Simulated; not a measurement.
# AlGaH (quartet): inputs that go wrong at distance Al1–Ga2 = 2.308 Å

3 inputs are run for AlGaH (quartet) as typed; the log has to tell whether the result can be used and what must change.

Method: the settings change from run to run; program: unnamed code, Gaussian basis.

16 further runs of the same task are left out: 14 that didn't finish, 2 set aside as unsound or not needed.

**1. The geometry**

The geometry derives from a PBE0/def2-TZVP stationary point (not a proven minimum). One bond is set to the value named and the two fragments are kept rigid. No spin-orbit coupling is included. The filled d shell of Ga may be among the frozen orbitals whatever the setting's name suggests; the logs give the count.

3 atoms, charge 0, spin multiplicity 4.

Atoms are counted from 1 here; the program's logs count them from 0.

Bond lengths: Al1–Ga2 2.308 Å, Ga2–H3 1.559 Å. Angles: Al1–Ga2–H3 180.0°.

**2. Try 1**

Input file in.yaml:

```yaml
crystal:
  periodic: [false, false, false]
  atoms:
    - {symbol: Al, position_ang: [0.000000, 0.000000, 2.058500]}
    - {symbol: Ga, position_ang: [0.000000, 0.000000, -0.249900]}
    - {symbol: H, position_ang: [0.000000, 0.000000, -1.808600]}
basis:
  gaussian: {orbitals: "6-31G*"}
magnetization: {spin_polarized: false, initial_magnetization: 3}
correlation: {method: mp2, frozen_orbitals: {Al: 9}}
output: {forces: true}
```

On the command line:

```
$ dft run in.yaml --threads 1 --pin off --events-out ev --progress --plain --max-ram 2393MiB
```

Standard output:

```text
Functional definition: HF
  name "HF"
  cite "Fock, Z. Phys. 61, 126 (1930) doi:10.1007/BF01340294"
  parent pbe
  exchange = exact_x
  correlation = 0
Error: "frozen_orbitals" has no count for Ga
```

Wall time 0.06 s (1 thread of Arm Neoverse V2, shared host).

What is wrong: The run was refused. The frozen-orbital counts are incomplete or too large. Cure: leave frozen_orbitals out, or give each element a count that its core has.

**3. Try 2**

Input file in.yaml:

```yaml
crystal:
  periodic: [false, false, false]
  atoms:
    - {symbol: Al, position_ang: [0.000000, 0.000000, 2.058500]}
    - {symbol: Ga, position_ang: [0.000000, 0.000000, -0.249900]}
    - {symbol: H, position_ang: [0.000000, 0.000000, -1.808600]}
basis:
  gaussian: {orbitals: def2-SVPD}
magnetization: {spin_polarized: false, initial_magnetization: 3}
correlation: {active_space: {window: {electrons: 5, orbitals: 5}, places: [1, 2]}}
```

The command is unchanged.

Standard output:

```text
Error: invalid value for `correlation.active_space`: name one of window, places and ras
```

Run time: 0.03 s. Hardware: 1 thread of Arm Neoverse V2, shared host.

**Diagnosis.** The run was refused. The active space is defined twice. Fix: keep one definition.

**4. Try 3**

Input file in.yaml:

```yaml
crystal:
  periodic: [false, false, false]
  atoms:
    - {symbol: Al, position_ang: [0.000000, 0.000000, 2.058500]}
    - {symbol: Ga, position_ang: [0.000000, 0.000000, -0.249900]}
    - {symbol: H, position_ang: [0.000000, 0.000000, -1.808600]}
basis:
  gaussian: {orbitals: aug-cc-pVDZ, fitting: {mean_field: def2-universal-jkfit}}
magnetization: {spin_polarized: false, initial_magnetization: 3}
hamiltonian: {xc: pbe}
correlation: {method: sc_nevpt2, electrons: outside_noble_gas, active_space: {window: {electrons: 5, orbitals: 5}}}
accuracy: high
```

Launched as before.

Standard output:

```text
Error: invalid value for `correlation.active_space`: it starts from restricted Hartree–Fock orbitals; set hamiltonian.xc: hf without magnetization.spin_polarized
```

Run time: 0.03 s. Hardware: 1 thread of Arm Neoverse V2, shared host.

**Diagnosis.** The run was refused. An active space is asked on a functional's orbitals. Fix: start from Hartree-Fock.

**5. How the runs ended**

```csv
try,level,ended,cause,time
1,MP2 on ROHF/6-31G*,refused,the frozen-orbital counts are incomplete or too large,0.06 s
2,"CASSCF(5,5)/def2-SVPD",refused,the active space is defined twice,0.03 s
3,"NEVPT2(5,5)/aug-cc-pVDZ",refused,an active space is asked on a functional's orbitals,0.03 s
```

3 refused.
